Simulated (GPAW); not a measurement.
Set up this calculation in GPAW 26.7.0, as an ASE script.

```yaml
Task: equation of state
Functional: LDA
Potentials_or_basis: the program's PAW data sets (release 1.2.1) made for this functional
Cutoff: 600 eV
Basis: pw
k_mesh: 4 × 4 × 3
Occupations: fermi-dirac, width 0.05 eV
Spin: no spin polarisation
Ranks: 4
Maxiter: 150
Eos_scales: "[0.94, 0.96, 0.98, 1.0, 1.02, 1.04, 1.06]"
```

Crystal: Ge2Sb2Te5.

```
Te Sb Ge
1.0
     6.83914   -3.06601    0.00000
     6.83914    3.06601    0.00000
    -6.83098    0.00000    6.84761
Te Sb Ge
5 2 2
Cartesian
  5.4948 0.0000 2.6461
  9.5385 0.0000 1.3429
  0.0699 0.0000 0.0441
  -2.7069 0.0000 5.5452
  1.3918 0.0000 4.0888
  8.3181 0.0000 4.0255
  -1.3207 0.0000 2.8579
  2.6055 0.0000 1.2862
  6.7274 0.0000 0.0756
```

The cell comes from a database or a generator and needn't be the stable form of this composition.

These files were run (other wordings do the same):

run.py

```python
from ase import Atoms
from ase.eos import EquationOfState
from ase.io import Trajectory
from ase.units import GPa
from ase.parallel import parprint
from gpaw import GPAW, PW

atoms = Atoms(['Te', 'Te', 'Te', 'Te', 'Te', 'Sb', 'Sb', 'Ge', 'Ge'],
              cell=[[6.839136, -3.066006, 0.0],
                    [6.839136, 3.066006, 0.0],
                    [-6.830977, 0.0, 6.847609]],
              scaled_positions=[[0.594702, 0.594702, 0.386433],
                                [0.795288, 0.795288, 0.196112],
                                [0.008324, 0.008324, 0.006435],
                                [0.206519, 0.206519, 0.809803],
                                [0.399959, 0.399959, 0.597118],
                                [0.901708, 0.901708, 0.587873],
                                [0.11187, 0.11187, 0.417352],
                                [0.284287, 0.284287, 0.18783],
                                [0.497343, 0.497343, 0.011044]],
              pbc=True)

traj = Trajectory('eos.traj', 'w')
volumes, energies = [], []
for x in [0.94, 0.96, 0.98, 1.0, 1.02, 1.04, 1.06]:
    a = atoms.copy()
    a.set_cell(atoms.cell * x**(1 / 3), scale_atoms=True)
    calc = GPAW(mode=PW(600),
                xc='LDA',
                kpts={'size': (4, 4, 3), 'gamma': True},
                occupations={'name': 'fermi-dirac', 'width': 0.05},
                nbands=56,
                convergence={'density': 1e-05, 'energy': 1e-05},
                maxiter=150,
                txt=f'eos-{x:.2f}.txt')
    a.calc = calc
    energies.append(a.get_potential_energy(force_consistent=True))
    volumes.append(a.get_volume())
    p = -a.get_stress()[:3].mean() / GPa
    calc.write(f'eos-{x:.2f}.gpw')
    traj.write(a)
    parprint(f'{x:.2f} {volumes[-1]:10.4f} A^3 {energies[-1]:14.6f} eV {p:9.3f} GPa', flush=True)

v0, e0, B = EquationOfState(volumes, energies, eos='birchmurnaghan').fit()
parprint(f'V0 = {v0:.4f} A^3, E0 = {e0:.6f} eV, B0 = {B / GPa:.2f} GPa')
```

Potentials or basis: the program's PAW data sets (release 1.2.1) made for this functional, pw.

Run with:

```console
$ OMP_NUM_THREADS=1 mpirun -n 4 gpaw python run.py
```

Results of the run:

The equilibrium volume is 29.38 Å³/atom (rough: see the caveat) and the bulk modulus at fixed shape and positions is 56 GPa (rough).

Caveat: the minimum lies near or beyond the end of the volumes run; the cell was scaled at fixed shape and fractional positions, which overstates the stiffness of a crystal with free parameters, most of all of layers and chains.

It took 8.4 min on 4 MPI ranks on Arm Neoverse V2, on a shared host, peak memory 0.8 GiB a rank.
